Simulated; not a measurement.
# C8H11NSi: single points with varied inputs

How do the results and run time of C8H11NSi respond when the settings are drawn wide?

Method: the settings change from run to run; program: unnamed code, Gaussian basis.

## Step 1: The relaxed structure

The structure was relaxed beforehand with PBE0-D4 in a triple-zeta def2 set.

21 atoms, charge 0, spin multiplicity 1.

Atoms are counted from 1 here; the program's logs count them from 0.

Bond lengths: C1–C2 1.332 Å, C1–H11 1.081 Å, C1–H12 1.082 Å, C2–N3 1.391 Å, C2–H13 1.087 Å, N3–Si4 1.742 Å, N3–C5 1.417 Å, Si4–H14 1.490 Å, Si4–H15 1.485 Å, Si4–H16 1.482 Å, C5–C6 1.390 Å, C5–C10 1.393 Å, C6–C7 1.388 Å, C6–H17 1.085 Å, C7–C8 1.384 Å, C7–H18 1.084 Å, C8–C9 1.390 Å, C8–H19 1.084 Å and more. Angles: C2–C1–H11 119.2°, C2–C1–H12 122.8°, H11–C1–H12 118.1°, C1–C2–N3 127.7°, C1–C2–H13 119.4°, N3–C2–H13 112.8°, C2–N3–Si4 120.8°, C2–N3–C5 120.1°, Si4–N3–C5 118.8°, N3–Si4–H14 113.4°, N3–Si4–H15 106.6°, N3–Si4–H16 108.3°, H14–Si4–H15 108.3°, H14–Si4–H16 108.5°, H15–Si4–H16 111.8°, N3–C5–C6 120.2°, N3–C5–C10 120.4°, C6–C5–C10 119.4° and more.

## Step 2: r2SCAN0/aug-cc-pVDZ

in.yaml reads:

```yaml
crystal:
  periodic: [false, false, false]
  atoms:
    - {symbol: C, position_ang: [-0.130602, 2.503960, -1.098245]}
    - {symbol: C, position_ang: [-0.698959, 2.130407, 0.047054]}
    - {symbol: N, position_ang: [-0.713815, 0.860746, 0.616028]}
    - {symbol: Si, position_ang: [-1.812568, 0.476550, 1.912287]}
    - {symbol: C, position_ang: [0.068099, -0.178751, 0.054014]}
    - {symbol: C, position_ang: [-0.532773, -1.364377, -0.351253]}
    - {symbol: C, position_ang: [0.238762, -2.410365, -0.838370]}
    - {symbol: C, position_ang: [1.612188, -2.272606, -0.943370]}
    - {symbol: C, position_ang: [2.213401, -1.083523, -0.548641]}
    - {symbol: C, position_ang: [1.450935, -0.044378, -0.047569]}
    - {symbol: H, position_ang: [-0.197542, 3.537737, -1.406632]}
    - {symbol: H, position_ang: [0.401836, 1.814355, -1.740132]}
    - {symbol: H, position_ang: [-1.230438, 2.866399, 0.644313]}
    - {symbol: H, position_ang: [-3.096490, -0.116375, 1.444379]}
    - {symbol: H, position_ang: [-2.115243, 1.755226, 2.603286]}
    - {symbol: H, position_ang: [-1.147931, -0.492869, 2.815412]}
    - {symbol: H, position_ang: [-1.611560, -1.462491, -0.293598]}
    - {symbol: H, position_ang: [-0.242094, -3.331791, -1.146072]}
    - {symbol: H, position_ang: [2.214846, -3.086190, -1.329396]}
    - {symbol: H, position_ang: [3.289253, -0.970485, -0.620262]}
    - {symbol: H, position_ang: [1.916198, 0.879623, 0.273568]}
basis:
  gaussian: {orbitals: aug-cc-pVDZ}
hamiltonian: {xc: {name: r2SCAN0}}
output: {forces: true}
```

Started as:

```bash
dft run in.yaml --threads 4 --pin off --events-out ev --progress --plain --max-ram 46080MiB --backend cuda --devices 0, --max-vram 37GiB
```

The program printed (excerpt; [...] marks lines left out):

```text
Functional definition: r2SCAN0
  name "r2SCAN0"
  cite "Bursch, Neugebauer, Ehlert & Grimme, J. Chem. Phys. 156, 134105 (2022) doi:10.1063/5.0086040"
  cite "Furness, Kaplan, Ning, Perdew & Sun, J. Phys. Chem. Lett. 11, 8208 (2020) doi:10.1021/acs.jpclett.0c02405"
  cite "Furness, Kaplan, Ning, Perdew & Sun, J. Phys. Chem. Lett. 11, 9248 (2020) doi:10.1021/acs.jpclett.0c03077"
  parent r2scan
[...]
3341 factors; integrals over basis functions are off by at most 6.1e-4 eV
[...]
mean field -17835.76259259 eV, -655.4521857637 hartree, gradient 2.4e-5 eV, S^2 0.000000; 0 other end points of the search recorded, 0 dependent functions left out
[...]
reference -17835.76263898 eV, -655.4521874685 hartree; 40, 40 occupied and 293, 293 virtual orbitals, 3341 factors
Total energy: -17835.76263898 eV, -655.4521874685 hartree
Atom 0 at    -0.130602     2.503960    -1.098245 Å, force     0.119882     0.055991    -0.225543 eV/Å
Atom 1 at    -0.698959     2.130407     0.047054 Å, force    -0.111929    -0.039283     0.185705 eV/Å
Atom 2 at    -0.713815     0.860746     0.616028 Å, force     0.331458     0.103608    -0.325954 eV/Å
Atom 3 at    -1.812568     0.476550     1.912287 Å, force    -0.359874    -0.107371     0.421785 eV/Å
Atom 4 at     0.068099    -0.178751     0.054014 Å, force    -0.050712     0.080890     0.019730 eV/Å
Atom 5 at    -0.532773    -1.364377    -0.351253 Å, force    -0.134658    -0.000220     0.004543 eV/Å
Atom 6 at     0.238762    -2.410365    -0.838370 Å, force    -0.057649    -0.109207    -0.034405 eV/Å
Atom 7 at     1.612188    -2.272606    -0.943370 Å, force     0.083272    -0.097874    -0.048713 eV/Å
Atom 8 at     2.213401    -1.083523    -0.548641 Å, force     0.129172     0.000798    -0.016987 eV/Å
Atom 9 at     1.450935    -0.044378    -0.047569 Å, force     0.033794     0.126170     0.050830 eV/Å
Atom 10 at    -0.197542     3.537737    -1.406632 Å, force    -0.015606     0.087891    -0.012858 eV/Å
Atom 11 at     0.401836     1.814355    -1.740132 Å, force     0.041341    -0.055178    -0.051606 eV/Å
Atom 12 at    -1.230438     2.866399     0.644313 Å, force    -0.035423     0.063806     0.035210 eV/Å
Atom 13 at    -3.096490    -0.116375     1.444379 Å, force    -0.077856    -0.037708    -0.041494 eV/Å
Atom 14 at    -2.115243     1.755226     2.603286 Å, force    -0.007728     0.070674     0.038027 eV/Å
Atom 15 at    -1.147931    -0.492869     2.815412 Å, force     0.047051    -0.051630     0.042953 eV/Å
Atom 16 at    -1.611560    -1.462491    -0.293598 Å, force    -0.084745    -0.016190     0.004777 eV/Å
Atom 17 at    -0.242094    -3.331791    -1.146072 Å, force    -0.041227    -0.083392    -0.029183 eV/Å
Atom 18 at     2.214846    -3.086190    -1.329396 Å, force     0.054053    -0.073862    -0.034592 eV/Å
Atom 19 at     3.289253    -0.970485    -0.620262 Å, force     0.095325     0.007452    -0.006922 eV/Å
Atom 20 at     1.916198     0.879623     0.273568 Å, force     0.042059     0.074634     0.024698 eV/Å
Dipole moment:     0.020134    -0.122750     0.074194 e Å
```

Run time: 6.5 s. Hardware: 1 × H100 (card shared with other runs) with 4 threads of AMD EPYC 7R13, shared host; peak host memory 1.2 GiB.

Largest force 0.565 eV/Å, dipole 0.70 D.

## Step 3: revPBE/aug-cc-pVDZ

This run has atoms shaken by 0.15 Å.

in.yaml reads:

```yaml
crystal:
  periodic: [false, false, false]
  atoms:
    - {symbol: C, position_ang: [-0.217088, 2.919715, -0.918051]}
    - {symbol: C, position_ang: [-0.669169, 2.066535, 0.148963]}
    - {symbol: N, position_ang: [-0.515897, 0.845480, 0.712884]}
    - {symbol: Si, position_ang: [-1.685950, 0.523817, 1.744894]}
    - {symbol: C, position_ang: [0.244279, -0.230278, -0.058225]}
    - {symbol: C, position_ang: [-0.758160, -1.367974, -0.463729]}
    - {symbol: C, position_ang: [0.393833, -2.231103, -0.684403]}
    - {symbol: C, position_ang: [1.510428, -2.362932, -1.079939]}
    - {symbol: C, position_ang: [2.383204, -1.037124, -0.841123]}
    - {symbol: C, position_ang: [1.694032, -0.107254, -0.110228]}
    - {symbol: H, position_ang: [-0.266712, 3.420092, -1.478424]}
    - {symbol: H, position_ang: [0.443769, 1.657236, -1.717940]}
    - {symbol: H, position_ang: [-1.377512, 2.939230, 0.499719]}
    - {symbol: H, position_ang: [-3.024059, -0.030990, 1.598588]}
    - {symbol: H, position_ang: [-2.050061, 1.750138, 2.640609]}
    - {symbol: H, position_ang: [-1.320101, -0.536884, 2.828544]}
    - {symbol: H, position_ang: [-1.533128, -1.719197, -0.378566]}
    - {symbol: H, position_ang: [-0.131922, -3.332094, -1.045763]}
    - {symbol: H, position_ang: [2.207542, -3.167783, -1.119711]}
    - {symbol: H, position_ang: [3.304060, -0.846219, -0.814954]}
    - {symbol: H, position_ang: [1.992590, 0.843434, 0.276758]}
basis:
  gaussian: {orbitals: aug-cc-pVDZ}
hamiltonian: {xc: {name: revPBE}}
output: {forces: true}
```

Launched as before.

The program printed (excerpt; [...] marks lines left out):

```text
Functional definition: revPBE
  name "revPBE"
  cite "Zhang & Yang, Phys. Rev. Lett. 80, 890 (1998) doi:10.1103/PhysRevLett.80.890"
  cite "Perdew, Burke & Ernzerhof, Phys. Rev. Lett. 77, 3865 (1996) doi:10.1103/PhysRevLett.77.3865"
[...]
3091 factors; their error is unknown
[...]
mean field -17821.93698609 eV, -654.9441040961 hartree, gradient 2.7e-5 eV, S^2 0.000000; 0 other end points of the search recorded, 0 dependent functions left out
[...]
reference -17821.93717513 eV, -654.9441110430 hartree; 40, 40 occupied and 293, 293 virtual orbitals, 3091 factors
Total energy: -17821.93717513 eV, -654.9441110430 hartree
Atom 0 at    -0.217088     2.919715    -0.918051 Å, force     4.904608   -32.611088    25.753091 eV/Å
Atom 1 at    -0.669169     2.066535     0.148963 Å, force    -1.047000     8.898082    -3.627313 eV/Å
[...]
Atom 11 at     0.443769     1.657236    -1.717940 Å, force    -0.776591     3.019910     1.120369 eV/Å
Atom 12 at    -1.377512     2.939230     0.499719 Å, force     0.239357    -2.307654     1.513677 eV/Å
Atom 13 at    -3.024059    -0.030990     1.598588 Å, force    -1.029479    -0.289274    -1.359993 eV/Å
Atom 14 at    -2.050061     1.750138     2.640609 Å, force     0.461990    -0.367135    -0.660074 eV/Å
Atom 15 at    -1.320101    -0.536884     2.828544 Å, force     0.509561     0.381449    -0.611401 eV/Å
Atom 16 at    -1.533128    -1.719197    -0.378566 Å, force   -15.948058    -5.933360     1.927522 eV/Å
Atom 17 at    -0.131922    -3.332094    -1.045763 Å, force     0.801171     1.602040     1.405778 eV/Å
Atom 18 at     2.207542    -3.167783    -1.119711 Å, force    -0.048283    -1.434792    -0.744928 eV/Å
Atom 19 at     3.304060    -0.846219    -0.814954 Å, force     8.683991     0.659119    -0.766670 eV/Å
Atom 20 at     1.992590     0.843434     0.276758 Å, force     0.893129     0.745473     0.341002 eV/Å
Dipole moment:     0.168692    -0.235946    -0.107121 e Å
```

Run time: 5.5 s. Hardware: 1 × H100 (card shared with other runs) with 4 threads of AMD EPYC 7R13, shared host; peak host memory 1.2 GiB.

Largest force 41.842 eV/Å, dipole 1.49 D.

## Step 4: PBE/def2-mTZVP

Set apart from the defaults: atoms shaken by 0.15 Å, density fitting with def2-universal-jkfit, high accuracy.

in.yaml reads:

```yaml
crystal:
  periodic: [false, false, false]
  atoms:
    - {symbol: C, position_ang: [-0.199460, 2.408458, -0.885443]}
    - {symbol: C, position_ang: [-0.689250, 2.391138, 0.021783]}
    - {symbol: N, position_ang: [-1.184632, 0.600210, 0.493882]}
    - {symbol: Si, position_ang: [-1.804791, 0.495481, 1.980386]}
    - {symbol: C, position_ang: [0.007344, -0.149496, -0.163261]}
    - {symbol: C, position_ang: [-0.700102, -1.527041, -0.196598]}
    - {symbol: C, position_ang: [0.487278, -2.349628, -0.855736]}
    - {symbol: C, position_ang: [1.480003, -2.117763, -0.971858]}
    - {symbol: C, position_ang: [2.358928, -1.302426, -0.289218]}
    - {symbol: C, position_ang: [1.390726, -0.152635, -0.027588]}
    - {symbol: H, position_ang: [-0.054178, 3.493177, -1.424840]}
    - {symbol: H, position_ang: [0.507371, 1.849421, -1.845022]}
    - {symbol: H, position_ang: [-1.420483, 2.672528, 1.083304]}
    - {symbol: H, position_ang: [-3.240141, -0.081942, 1.375198]}
    - {symbol: H, position_ang: [-2.191979, 2.079313, 2.527910]}
    - {symbol: H, position_ang: [-1.292772, -0.460772, 2.701818]}
    - {symbol: H, position_ang: [-1.728146, -1.557654, -0.292108]}
    - {symbol: H, position_ang: [-0.100331, -3.408471, -1.018200]}
    - {symbol: H, position_ang: [2.015843, -2.822508, -1.411571]}
    - {symbol: H, position_ang: [3.395566, -0.909577, -0.594215]}
    - {symbol: H, position_ang: [1.592768, 0.634221, 0.190546]}
basis:
  gaussian: {orbitals: def2-mTZVP, fitting: {mean_field: def2-universal-jkfit}}
hamiltonian: {xc: {name: PBE}}
accuracy: high
output: {forces: true}
```

Started as:

```bash
dft run in.yaml --threads 4 --pin off --events-out ev --progress --plain --max-ram 46080MiB --backend cpu
```

The program printed (excerpt; [...] marks lines left out):

```text
Functional definition: PBE
  name "PBE"
  cite "Perdew, Burke & Ernzerhof, Phys. Rev. Lett. 77, 3865 (1996) doi:10.1103/PhysRevLett.77.3865"
  parent pbe
[...]
1003 factors; integrals over basis functions are off by at most 7.0e-1 eV
[...]
mean field -17804.72389120 eV, -654.3115345261 hartree, gradient 7.4e-8 eV, S^2 0.000000; 0 other end points of the search recorded, 0 dependent functions left out
[...]
reference -17804.72389675 eV, -654.3115347302 hartree; 40, 40 occupied and 186, 186 virtual orbitals, 1003 factors
Total energy: -17804.72389675 eV, -654.3115347302 hartree
Atom 0 at    -0.199460     2.408458    -0.885443 Å, force    21.083028     4.467680   -38.262736 eV/Å
Atom 1 at    -0.689250     2.391138     0.021783 Å, force   -22.157827    -3.814260    37.762200 eV/Å
Atom 2 at    -1.184632     0.600210     0.493882 Å, force     6.828320     3.063101    -5.852384 eV/Å
[...]
Atom 11 at     0.507371     1.849421    -1.845022 Å, force    -2.364314     0.339199     3.093921 eV/Å
Atom 12 at    -1.420483     2.672528     1.083304 Å, force     2.445656     0.611611    -3.510856 eV/Å
Atom 13 at    -3.240141    -0.081942     1.375198 Å, force     0.875400     0.557039     1.587526 eV/Å
Atom 14 at    -2.191979     2.079313     2.527910 Å, force     0.686108    -1.804469    -0.357285 eV/Å
Atom 15 at    -1.292772    -0.460772     2.701818 Å, force     2.132128    -3.328647     3.467645 eV/Å
Atom 16 at    -1.728146    -1.557654    -0.292108 Å, force    -2.122933    -0.708862    -0.065799 eV/Å
Atom 17 at    -0.100331    -3.408471    -1.018200 Å, force     1.802688     1.782544    -0.668612 eV/Å
Atom 18 at     2.015843    -2.822508    -1.411571 Å, force     2.839196    -3.677252    -2.775164 eV/Å
Atom 19 at     3.395566    -0.909577    -0.594215 Å, force    -1.238502    -1.312716     0.641184 eV/Å
Atom 20 at     1.592768     0.634221     0.190546 Å, force     5.974503    16.771002     5.119326 eV/Å
Dipole moment:     0.462180     0.256353    -0.209032 e Å
```

Wall time 6 s (4 threads of AMD EPYC 7R13, shared host); peak memory 1.2 GiB.

Largest force 52.673 eV/Å, dipole 2.73 D.

## Step 5: wB97X-V/def2-SVPD

Set apart from the defaults: atoms shaken by 0.03 Å.

in.yaml reads:

```yaml
crystal:
  periodic: [false, false, false]
  atoms:
    - {symbol: C, position_ang: [-0.083619, 2.459698, -1.088915]}
    - {symbol: C, position_ang: [-0.748098, 2.147517, -0.000100]}
    - {symbol: N, position_ang: [-0.688903, 0.816857, 0.590211]}
    - {symbol: Si, position_ang: [-1.821840, 0.522149, 1.928759]}
    - {symbol: C, position_ang: [0.108459, -0.201216, 0.061248]}
    - {symbol: C, position_ang: [-0.565993, -1.345844, -0.352447]}
    - {symbol: C, position_ang: [0.246171, -2.406848, -0.842463]}
    - {symbol: C, position_ang: [1.578746, -2.314281, -0.906982]}
    - {symbol: C, position_ang: [2.171616, -1.083740, -0.559761]}
    - {symbol: C, position_ang: [1.427841, -0.053767, -0.009741]}
    - {symbol: H, position_ang: [-0.205123, 3.524586, -1.450503]}
    - {symbol: H, position_ang: [0.389362, 1.813322, -1.762391]}
    - {symbol: H, position_ang: [-1.245087, 2.884750, 0.707770]}
    - {symbol: H, position_ang: [-3.073783, -0.107827, 1.438588]}
    - {symbol: H, position_ang: [-2.095556, 1.738553, 2.619170]}
    - {symbol: H, position_ang: [-1.129043, -0.507823, 2.818882]}
    - {symbol: H, position_ang: [-1.632761, -1.474953, -0.278440]}
    - {symbol: H, position_ang: [-0.271337, -3.267122, -1.135613]}
    - {symbol: H, position_ang: [2.209121, -3.049227, -1.388627]}
    - {symbol: H, position_ang: [3.293463, -0.997391, -0.576759]}
    - {symbol: H, position_ang: [1.945179, 0.893745, 0.298627]}
basis:
  gaussian: {orbitals: def2-SVPD}
hamiltonian: {xc: {name: wB97X-V}}
output: {forces: true}
```

Started as:

```bash
dft run in.yaml --threads 4 --pin off --events-out ev --progress --plain --max-ram 46080MiB --backend cuda --devices 0, --max-vram 37GiB
```

The program printed (excerpt; [...] marks lines left out):

```text
Functional definition: wB97X-V
  name "wB97X-V"
  cite "Mardirossian & Head-Gordon, Phys. Chem. Chem. Phys. 16, 9904 (2014) doi:10.1039/C3CP54374A"
  cite "Becke, J. Chem. Phys. 107, 8554 (1997) doi:10.1063/1.475007"
  cite "Vydrov & Van Voorhis, J. Chem. Phys. 133, 244103 (2010) doi:10.1063/1.3521275"
[...]
      + integral(e_c_pw_opposite_spin*poly(b97_u_opposite, cos0, cos1)) + vv10(b, c)
2468 factors; their error is unknown
913 factors; integrals over basis functions are off by at most 3.6e-6 eV
[...]
mean field -17828.53508307 eV, -655.1865796876 hartree, gradient 3.6e-5 eV, S^2 0.000000; 0 other end points of the search recorded, 0 dependent functions left out
[...]
reference -17828.53508002 eV, -655.1865795757 hartree; 40, 40 occupied and 252, 252 virtual orbitals, 2468 factors
Total energy: -17828.53508002 eV, -655.1865795757 hartree
[...]
Atom 11 at     0.389362     1.813322    -1.762391 Å, force     0.892414    -1.378699    -0.816608 eV/Å
Atom 12 at    -1.245087     2.884750     0.707770 Å, force     0.413098    -0.662319    -1.212523 eV/Å
Atom 13 at    -3.073783    -0.107827     1.438588 Å, force    -0.284768     0.047565     0.029018 eV/Å
Atom 14 at    -2.095556     1.738553     2.619170 Å, force    -0.237497     1.173339     0.544756 eV/Å
Atom 15 at    -1.129043    -0.507823     2.818882 Å, force    -0.347911     0.465766    -0.227600 eV/Å
Atom 16 at    -1.632761    -1.474953    -0.278440 Å, force    -0.521279     0.185688    -0.008630 eV/Å
Atom 17 at    -0.271337    -3.267122    -1.135613 Å, force    -0.734572    -1.761862    -0.642621 eV/Å
Atom 18 at     2.209121    -3.049227    -1.388627 Å, force     0.090929    -0.588546     0.087001 eV/Å
Atom 19 at     3.293463    -0.997391    -0.576759 Å, force    -0.983189     0.007441    -0.209010 eV/Å
Atom 20 at     1.945179     0.893745     0.298627 Å, force    -0.640089    -0.799742    -0.155285 eV/Å
Dipole moment:    -0.019535    -0.002893     0.040283 e Å
```

It took 6 s on 1 × H100 (card shared with other runs) with 4 threads of AMD EPYC 7R13, shared host; peak host memory 1.2 GiB.

Largest force 4.401 eV/Å, dipole 0.22 D.

## Step 6: SVWN5/6-31G*

This run has unrestricted orbitals.

in.yaml reads:

```yaml
crystal:
  periodic: [false, false, false]
  atoms:
    - {symbol: C, position_ang: [-0.130602, 2.503960, -1.098245]}
    - {symbol: C, position_ang: [-0.698959, 2.130407, 0.047054]}
    - {symbol: N, position_ang: [-0.713815, 0.860746, 0.616028]}
    - {symbol: Si, position_ang: [-1.812568, 0.476550, 1.912287]}
    - {symbol: C, position_ang: [0.068099, -0.178751, 0.054014]}
    - {symbol: C, position_ang: [-0.532773, -1.364377, -0.351253]}
    - {symbol: C, position_ang: [0.238762, -2.410365, -0.838370]}
    - {symbol: C, position_ang: [1.612188, -2.272606, -0.943370]}
    - {symbol: C, position_ang: [2.213401, -1.083523, -0.548641]}
    - {symbol: C, position_ang: [1.450935, -0.044378, -0.047569]}
    - {symbol: H, position_ang: [-0.197542, 3.537737, -1.406632]}
    - {symbol: H, position_ang: [0.401836, 1.814355, -1.740132]}
    - {symbol: H, position_ang: [-1.230438, 2.866399, 0.644313]}
    - {symbol: H, position_ang: [-3.096490, -0.116375, 1.444379]}
    - {symbol: H, position_ang: [-2.115243, 1.755226, 2.603286]}
    - {symbol: H, position_ang: [-1.147931, -0.492869, 2.815412]}
    - {symbol: H, position_ang: [-1.611560, -1.462491, -0.293598]}
    - {symbol: H, position_ang: [-0.242094, -3.331791, -1.146072]}
    - {symbol: H, position_ang: [2.214846, -3.086190, -1.329396]}
    - {symbol: H, position_ang: [3.289253, -0.970485, -0.620262]}
    - {symbol: H, position_ang: [1.916198, 0.879623, 0.273568]}
basis:
  gaussian: {orbitals: "6-31G*"}
magnetization: {spin_polarized: true, initial_magnetization: 0}
hamiltonian: {xc: {name: SVWN5}}
```

Started as:

```bash
dft run in.yaml --threads 4 --pin off --events-out ev --progress --plain --max-ram 46080MiB --backend cpu
```

The program printed:

```text
Functional definition: SVWN5
  name "SVWN5"
  cite "Dirac, Proc. Camb. Phil. Soc. 26, 376 (1930) doi:10.1017/S0305004100016108"
  cite "Slater, Phys. Rev. 81, 385 (1951) doi:10.1103/PhysRev.81.385"
  cite "Vosko, Wilk & Nusair, Can. J. Phys. 58, 1200 (1980) doi:10.1139/p80-159"
  exchange = slater_x
  correlation = vwn5_c
2174 factors; their error is unknown
mean field evaluation 1: about -17704.5354 eV, gradient 5.6e1 eV
mean field evaluation 2: about -17683.2997 eV, gradient 8.5e1 eV
mean field evaluation 4: about -17719.7535 eV, gradient 1.0e1 eV
mean field evaluation 8: about -17720.2684 eV, gradient 4.1e-1 eV
mean field evaluation 16: about -17720.0747 eV, gradient 5.0e-3 eV
mean field -17720.07464719 eV, -651.2007321862 hartree, gradient 3.9e-5 eV, S^2 0.000000; 0 other end points of the search recorded, 0 dependent functions left out
reference -17720.07468510 eV, -651.2007335795 hartree; 40, 40 occupied and 136, 136 virtual orbitals, 2174 factors
Total energy: -17720.07468510 eV, -651.2007335795 hartree
```

Wall time 1.9 s (4 threads of AMD EPYC 7R13, shared host); peak memory 1.2 GiB.

⟨S²⟩ 0.000.

(Part 1 of 2 ends here.)
